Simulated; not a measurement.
# LiPt: stress in a strained cell

LiPt is deformed so: zz strain of -2 %. What stress and forces result, by LAPW, PAW and all-electron datasets made for the crystal?

Program: an electronic-structure code. Level of theory: DFT PBEsol, scalar-relativistic. These are calculated values, not measurements.

## 1. The system as given

The structure is hexagonal, space group P-6m2 (No. 187). Conventional cell: a = 2.728 Å, b = 2.728 Å, c = 4.226 Å, α = 90.00°, β = 90.00°, γ = 120.00°. Li (site symmetry -6m2) is surrounded by 6 Pt at 2.64 Å and 6 Li at 2.73 Å. Around Pt (site symmetry -6m2) lie 6 Li at 2.64 Å and 6 Pt at 2.73 Å.

Coordinates:

```
Li Pt
1.0
     2.72800    0.00000    0.00000
    -1.36400    2.36252    0.00000
     0.00000    0.00000    4.22600
Li Pt
1 1
Direct
  0.00000 0.00000 0.50000
  0.66667 0.33333 0.00000
```

Atoms are numbered in the order of the input: Li1, Pt2.

## 2. The deformed structure

Space group P-6m2 before, P-6m2 after.

## 3. All-electron LAPW

File input.yaml:

```yaml
crystal:
  lattice:
    - [2.7280011685, 0.0, 0.0]
    - [-1.3640005842, 2.3625183135, 0.0]
    - [0.0, 0.0, 4.14148]
  atoms:
    - { symbol: Li, position: [0.0, 0.0, 0.5] }
    - { symbol: Pt, position: [0.6666666667, 0.3333333333, 0.0] }
kpoints:
  mp_grid: { grid: [17, 17, 10] }
  band_path:
    path:
      - [0.0, 0.0, 0.0]
      - [0.5, 0.0, 0.0]
      - [0.3333333333, 0.3333333333, 0.0]
      - [0.0, 0.0, 0.0]
      - [0.0, 0.0, 0.5]
      - [0.5, 0.0, 0.5]
      - [0.3333333333, 0.3333333333, 0.5]
      - [0.0, 0.0, 0.5]
      - [0.5, 0.0, 0.5]
    npoints: 5
scf:
  occupations: { method: fermi_dirac, width: 0.03 }
hamiltonian:
  xc: pbesol
  pseudopotentials: { kind: all_electron, lapw: { basis_error: 0.0005 } }
output:
  forces: true
  stress: true
  eigenvalues: true
```

The run is started by

```console
> dft run input.yaml --threads 1 --pin off --max-ram 3072MiB --backend cpu --events-out ev --progress --plain --runs-dir out
```

The program printed:

```text
LAPW: plane waves up to 8.900 Å⁻¹, error target 5.0e-4 eV per atom; small_component_spin mean_spin; Li in spheres of 1.238 Å, 3 of its electrons in bands, Dirac shells []; Pt in spheres of 1.364 Å, 42 of its electrons in bands, Dirac shells []
Engine: dft
Pseudopotentials: kind: all_electron
Pseudopotential: Li, LAPW, valence charge 3, Koelling and Harmon's equation, gaussian nucleus
Pseudopotential: Pt, LAPW, valence charge 42, Koelling and Harmon's equation, gaussian nucleus
Functional definition: PBEsol
  exchange = pbesol_x
  correlation = pbesol_c
Crystal: 2 atoms, lattice volume = 26.692 Å³
Basis set: ecut = 301.7669752849998 eV, 311 PW (Γ), exchange–correlation at level 2
Bands: 27, of which v1, the nominal top of the filled ones, is band 23 counted from 1 (22 counted from 0)
Symmetry: 12 space group operations
Space group: P-6m2 (ITA 187), of the structure as read, at distance tolerance 3.0e-5 Å
k-points: 198 of 2890 (time reversal used)
Non-local potential: Li, projectors of the file, none
Non-local potential: Pt, projectors of the file, none
Initial density: superposition of atomic densities (chi_scale 0.1, normalization cell, long waves kept (reshape's long-wave potential 0.00 eV rms))
Initial wavefunctions: plane waves of lowest kinetic energy (no species holds an atomic orbital)
Functional: x = pbesol(κ = 0.804, μ = 0.12345679012345678), c = pbesol(β = 0.046)
iter 1 solved again at ethr=3.13e-3 eV; its pass at ethr=1.00e-1 eV (dr2=1.41e0 eV) is discarded
SCF iter   1: F=—  HF=-501023.228303 eV  |F-HF|=—  |Δ(HF+E_count)|=         —  Δρ=5.16e-2  dr2=1.41e0  ethr=3.13e-3  ⟨swp⟩=2.0  Hψ=34278  notcnv=0
preconditioner: auto → LDOS  [metal: Δε(μ)=0.004 eV  Ē_g=10.359 eV  σ=0.030 eV  W_gap=0.03  n_scr=8 (ndim 8)  ℏωp=23.8 eV  f_vac=0.102  D(μ)=1.78/eV (n_scr^D=22)  β→1.0]
iter 2 solved again at ethr=5.20e-5 eV; its pass at ethr=3.13e-3 eV (dr2=2.34e-2 eV) is discarded
SCF iter   2: F=—  HF=-501022.549517 eV  |F-HF|=—  |Δ(HF+E_count)|=   6.79e-1  Δρ=1.46e-2  dr2=2.34e-2  ethr=5.20e-5  ⟨swp⟩=2.1  Hψ=27307  notcnv=0
SCF iter   3: F=—  HF=-501022.339267 eV  |F-HF|=—  |Δ(HF+E_count)|=   2.10e-1  Δρ=7.04e-3  dr2=1.31e-2  ethr=5.20e-5  ⟨swp⟩=3.0  Hψ=17977  notcnv=0
SCF iter   4: F=—  HF=-501022.295343 eV  |F-HF|=—  |Δ(HF+E_count)|=         —  Δρ=2.47e-3  dr2=1.74e-3  ethr=2.92e-5  ⟨swp⟩=2.0  Hψ=15879  notcnv=0
the basis was enlarged: its passes take 1.1 MiB over the memory plan, 1 of 1 planned eigensolver slots
SCF iter   5: F=—  HF=-501022.294396 eV  |F-HF|=—  |Δ(HF+E_count)|=   9.48e-4  Δρ=5.45e-4  dr2=1.00e-4  ethr=3.87e-6  ⟨swp⟩=2.0  Hψ=15523  notcnv=0
SCF iter   6: F=—  HF=-501022.294409 eV  |F-HF|=—  |Δ(HF+E_count)|=   1.30e-5  Δρ=6.92e-5  dr2=1.30e-6  ethr=2.23e-7  ⟨swp⟩=2.0  Hψ=15451  notcnv=0
SCF iter   7: F=-501022.294409 eV  HF=-501022.294409 eV  |F-HF|=1.26e-8  |Δ(HF+E_count)|=   1.44e-8  Δρ=7.54e-6  dr2=1.68e-8  ethr=2.89e-9  ⟨swp⟩=3.0  Hψ=16116  notcnv=0
SCF 1 converged in 7 iterations: F = -501022.294409 eV  dr2 = 1.68e-8
NSCF: frozen V_eff on 41 k-points
SCF converged after 7 iterations
Free energy (F): -501022.294409 eV
Harris-Foulkes:  -501022.294409 eV  (|F-HF|=1.26e-8)
Internal energy: -501022.292319 eV  (E = F + TS)
E sigma→0 (E₀):  -501022.293364 eV
Entropy (-TS):   -0.002090 eV (-1.045 meV/atom)
Fermi energy:    17.444307 eV
--- Per-component energies (eV) ---
  E_band       = -3824.792811
  E_kinetic    = 568880.927529
  E_xc         = -9603.606342
  E_electrostatic = -1060299.613506  (all electrons and nuclei)
  E_smearing   = -0.002090  (= −TS)
  E_closure    = 0.000000  (closes the sum)
  E_atoms      = -501012.214437  (free atoms, spherical and without spin; not in F)
  Σ components = -501022.294409   (vs F -501022.294409, Δ=0.00e0)
  Basis errors (estimates in eV, not in F): energy 7.7e-5 per atom: plane waves 5.8e-5 (3.0e-5 summed), levels above the bands 4.5e-177, relativity 3.6e-9, radial functions 1.9e-5, core shells 1.7e-7; eigenvalues (radial functions only) 8.2e-7; not estimated: angular momenta, meshes, grids; target (lapw.basis_error) 5.0e-4; muffin-tin radii Li 1.238 Å, Pt 1.364 Å
--- Forces (eV/Å), atoms counted from 1 ---
  atom   1  Li    -0.00000000     0.00000000    -0.00000000
  atom   2  Pt    -0.00000000    -0.00000000     0.00000000
  max |Σ_I F_I| component: 1.16e-17 eV/Å
--- Stress (GPa, compression-positive) ---
       -1.204488       0.000000       0.000000
        0.000000      -1.204488      -0.000000
        0.000000      -0.000000       2.794134
  P = ⅓ Tr σ = 0.1284 GPa (1.284 kbar)
--- Band table (eV; the first three rows and the last of 198) ---
  k-point 0: bands = ["-285.6369", "-285.6369", "-285.5887", "-285.5660", "-285.5660", "-81.0181", "-49.6050", "-49.6003", "-49.5257", "-49.5257", "-49.5230", "-49.5174", "-49.5174", "-35.0629", "-35.0629", "-35.0521", "-27.5600", "8.9321", "12.5604", "13.9642", "13.9642", "16.3964", "16.3964", "17.7561", "25.0006", "33.0746", "34.1042"]
  k-point 1: bands = ["-285.6369", "-285.6369", "-285.5887", "-285.5660", "-285.5660", "-81.0181", "-49.6050", "-49.6003", "-49.5257", "-49.5257", "-49.5230", "-49.5174", "-49.5174", "-35.0629", "-35.0629", "-35.0524", "-27.5595", "8.9522", "12.6195", "13.9657", "13.9657", "16.3896", "16.3896", "17.4850", "25.3714", "33.0329", "34.1102"]
  k-point 2: bands = ["-285.6369", "-285.6369", "-285.5887", "-285.5660", "-285.5660", "-81.0181", "-49.6050", "-49.6003", "-49.5257", "-49.5257", "-49.5230", "-49.5174", "-49.5174", "-35.0629", "-35.0629", "-35.0533", "-27.5582", "9.0048", "12.8014", "13.9698", "13.9698", "16.3721", "16.3721", "16.8137", "26.3353", "32.9267", "34.0887"]
  k-point 197: bands = ["-285.6369", "-285.6369", "-285.5887", "-285.5660", "-285.5660", "-80.9864", "-49.6048", "-49.6022", "-49.5252", "-49.5250", "-49.5218", "-49.5190", "-49.5187", "-35.3922", "-35.3390", "-34.9898", "-27.5057", "13.1485", "13.2329", "13.7745", "13.9820", "15.4421", "19.9619", "22.5189", "23.4352", "23.5153", "25.4843"]
```

Wall time 37 s (1 thread of Intel Xeon 6975P-C (Granite Rapids), shared host); peak memory 0.66 GiB.

This run gives: pressure 0.13 GPa; no gap.

## 4. PAW with frozen cores

File input.yaml:

```yaml
crystal:
  lattice:
    - [2.7280011685, 0.0, 0.0]
    - [-1.3640005842, 2.3625183135, 0.0]
    - [0.0, 0.0, 4.14148]
  atoms:
    - { symbol: Li, position: [0.0, 0.0, 0.5] }
    - { symbol: Pt, position: [0.6666666667, 0.3333333333, 0.0] }
kpoints:
  mp_grid: { grid: [17, 17, 10] }
scf:
  occupations: { method: fermi_dirac, width: 0.03 }
hamiltonian:
  xc: pbesol
  pseudopotentials: { kind: paw }
output:
  forces: true
  stress: true
  eigenvalues: true
  efg: { contact_densities: true }
  write_density: true
  write_potential: true
  elf: true
  volumetric_format: npy
```

The run is started by

```console
> dft run input.yaml --threads 1 --pin off --max-ram 3072MiB --backend cpu --events-out ev --progress --plain --runs-dir out
```

The program printed:

```text
Pt: output.efg is read without spin–orbit coupling, which moves field gradients at and beside such atoms by some per cent and up to a factor of two; PAW files take it under magnetization.noncollinear and magnetization.spin_orbit
Engine: dft
Pseudopotentials: kind: paw
Pseudopotential: Li, paw, valence charge 3, recommended cutoff 420 eV (normal)
Pseudopotential: Pt, paw, valence charge 18, recommended cutoff 420 eV (normal)
Functional definition: PBEsol
  exchange = pbesol_x
  correlation = pbesol_c
Crystal: 2 atoms, lattice volume = 26.692 Å³
Basis set: ecut = 420 eV, 523 PW (Γ), exchange–correlation on 40×40×60 points (8 copies of the dense FFT grid, shifted against one another)
Bands: 15, of which v1, the nominal top of the filled ones, is band 11 counted from 1 (10 counted from 0)
Symmetry: 12 space group operations
Space group: P-6m2 (ITA 187), of the structure as read, at distance tolerance 3.0e-5 Å
k-points: 198 of 2890 (time reversal used)
Non-local potential: Li, projectors of the file, l = 0: 3, l = 1: 2, l = 2: 1
Non-local potential: Pt, projectors of the file, l = 0: 3, l = 1: 2, l = 2: 2, l = 3: 1
PAW form: soft (Blöchl's): semilocal exchange-correlation on the pseudo side does not see the compensation charge
PAW frozen core: Pt, regenerated for the run's functional, and the local potential with it (the file was generated under x = pbe(κ = 0.804, μ = 0.2195149727645171), c = pbe(β = 0.06672455060314922))
PAW one-centre angular grid: Li, 110 points (default); XC on 64 Gauss nodes
PAW one-centre angular grid: Pt, 590 points (default); XC on 64 Gauss nodes
Initial density: superposition of atomic densities (neutral atoms: chi_scale 0, normalization atom), corrected by the library's trained network
Initial wavefunctions: pseudopotential atomic-orbital guess
Functional: x = pbesol(κ = 0.804, μ = 0.12345679012345678), c = pbesol(β = 0.046)
SCF iter   1: F=—  HF=-12587.964918 eV  |F-HF|=—  |Δ(HF+E_count)|=         —  Δρ=7.16e-3  dr2=1.19e-2  ethr=1.77e-3  ⟨swp⟩=5.6  Hψ=14380  notcnv=0
preconditioner: auto → none  [metal: Δε(μ)=0.045 eV  Ē_g=11.028 eV  σ=0.030 eV  W_gap=0.36  n_scr=2 (ndim 8)  ℏωp=23.8 eV  f_vac=0.000  D(μ)=0.58/eV (n_scr^D=2)  sad-step TF]
SCF iter   2: F=—  HF=-12587.963407 eV  |F-HF|=—  |Δ(HF+E_count)|=   1.51e-3  Δρ=3.83e-3  dr2=3.94e-3  ethr=5.69e-5  ⟨swp⟩=2.1  Hψ=5345  notcnv=0  defer=47
SCF iter   3: F=—  HF=-12587.962586 eV  |F-HF|=—  |Δ(HF+E_count)|=   8.21e-4  Δρ=2.95e-4  dr2=1.58e-5  ethr=1.88e-5  ⟨swp⟩=2.6  Hψ=4424  notcnv=0  defer=47
SCF iter   4: F=—  HF=-12587.962586 eV  |F-HF|=—  |Δ(HF+E_count)|=   6.50e-7  Δρ=3.93e-5  dr2=4.82e-7  ethr=7.51e-8  ⟨swp⟩=2.4  Hψ=4730  notcnv=0  defer=47
iter 5 did not close the SCF: its close was put off for the readings that it lacked (scf_convergence_deferred on its scf_iter line)
SCF iter   5: F=-12587.962586 eV  HF=-12587.962586 eV  |F-HF|=3.58e-10  |Δ(HF+E_count)|=   6.22e-8  Δρ=5.08e-6  dr2=4.63e-9  ethr=2.30e-9  ⟨swp⟩=1.6  Hψ=3483  notcnv=0  defer=47
SCF iter   6: F=-12587.962586 eV  HF=-12587.962586 eV  |F-HF|=2.62e-10  |Δ(HF+E_count)|=   1.27e-9  Δρ=1.22e-6  dr2=3.36e-10  ethr=2.20e-11  ⟨swp⟩=5.3  Hψ=14994  notcnv=0
SCF 1 converged in 6 iterations: F = -12587.962586 eV  dr2 = 3.36e-10
SCF converged after 6 iterations
Free energy (F): -12587.962586 eV
Harris-Foulkes:  -12587.962586 eV  (|F-HF|=2.62e-10)
Internal energy: -12587.960476 eV  (E = F + TS)
E sigma→0 (E₀):  -12587.961531 eV
Entropy (-TS):   -0.002110 eV (-1.055 meV/atom)
Fermi energy:    14.425458 eV
--- Per-component energies (eV) ---
  E_band       = -338.552524
  E_kinetic    = 662.107040
  E_local      = -2358.446888  (includes V_loc(G=0)·N_el)
  E_nonlocal   = 169.512491
  E_hartree    = 904.612693
  E_xc         = -271.895582
  E_vxc        = -317.408438  (∫ρ·V_xc dr)
  E_paw        = -9336.207066  (= ΣΔE_a)
  E_vpaw       = -303.541579  (= ΣTr[D̂ρ^β])
  E_aug_tail   = 0.000187  (compensation charges beyond the density's cutoff)
  E_ewald      = -2357.930332
  E_core_change = 0.286981  (= ΣΔE_core)
  E_smearing   = -0.002110  (= −TS)
  E_closure    = 0.000000  (closes the sum)
  Σ components = -12587.962586   (vs F -12587.962586, Δ=0.00e0)
--- Forces (eV/Å), atoms counted from 1 ---
  atom   1  Li     0.00000000     0.00000000     0.00000000
  atom   2  Pt     0.00000000    -0.00000000     0.00000000
  max |Σ_I F_I| component: 2.14e-17 eV/Å
--- Stress (GPa, compression-positive) ---
       -1.159013       0.000000       0.000000
        0.000000      -1.159013       0.000000
        0.000000       0.000000       2.798178
  P = ⅓ Tr σ = 0.1601 GPa (1.601 kbar)
--- PAW observables at the nuclei: V_zz in 10²¹ V/m², potentials from the cell's mean, atoms counted from 1 ---
  atom   1  Li V_zz =    -0.231452   η = 0.0000   by run symmetry: allowed
            electrostatic potential = -178.544579 V   contact ρ = 93.319471 e/Å³
  atom   2  Pt V_zz =   +21.957492   η = 0.0000   by run symmetry: allowed
            electrostatic potential = -16117.875540 V   contact ρ = 12069452.707007 e/Å³
--- Band table (eV; the first three rows and the last of 198) ---
  k-point 0: bands = ["-84.0431", "-38.0923", "-38.0923", "-38.0684", "-30.5610", "5.9167", "9.5451", "10.9432", "10.9432", "13.3809", "13.3809", "14.7404", "21.9857", "30.0691", "31.0838"]
  k-point 1: bands = ["-84.0431", "-38.0923", "-38.0923", "-38.0688", "-30.5604", "5.9370", "9.6042", "10.9447", "10.9447", "13.3741", "13.3741", "14.4693", "22.3563", "30.0273", "31.0901"]
  k-point 2: bands = ["-84.0431", "-38.0923", "-38.0923", "-38.0697", "-30.5591", "5.9899", "9.7859", "10.9488", "10.9488", "13.3565", "13.3565", "13.7980", "23.3197", "29.9209", "31.0694"]
  k-point 197: bands = ["-84.0113", "-38.4213", "-38.3682", "-38.0062", "-30.5065", "10.1336", "10.2141", "10.7597", "10.9632", "12.4280", "16.9461", "19.5076", "20.4171", "20.4972", "22.4669"]
```

It took 4.9 s on 1 thread of Intel Xeon 6975P-C (Granite Rapids), shared host; peak memory 0.48 GiB.

Result: pressure 0.16 GPa; no gap; Vzz Li1 -0.23 (η = 0.00), Pt2 21.96 (η = 0.00) (10²¹ V/m²).

Density in a lattice plane of the grid's cell (edges 2.73 and 4.14 Å, at 0.000 of the third edge), which holds Li.

Ten even steps from '0' (0.07 e/Å³) to '9' (8.77 e/Å³):
```
0000011121110000
0000001111100000
0000000000000000
0000000000000000
0000000000000000
0000000000000000
0000000000000000
2200000000000002
7520000000000025
9731000000000137
7520000000000025
2200000000000002
0000000000000000
0000000000000000
0000000000000000
0000000000000000
0000000000000000
0000001111100000
0000011121110000
0000011222110000
```
Columns run along the first of these edges and rows up along the second, over one cell in 16 and 20 even steps from the bottom left corner. Atoms in the plane (fractional): Li at (1.00, 0.50).

ELF in the same plane.

Ten even steps from '0' (0.02) to '9' (1.00):
```
2222233444332222
3222223333322222
2222223333322222
2222233333332222
1122233333332221
0001223333322100
1000012232210000
6520001222100025
9962000111000269
9984000010000489
9962000111000269
6520001222100025
1000012232210000
0001223333322100
1122233333332221
2222233333332222
2222223333322222
3222223333322222
2222233444332222
3322233444332223
```
Columns run along the first of these edges and rows up along the second, over one cell in 16 and 20 even steps from the bottom left corner. Atoms in the plane (fractional): Li at (1.00, 0.50).

Both are smooth fields of the valence electrons: close to the nuclei they are not physical.

(Continued in part 2 of 2.)
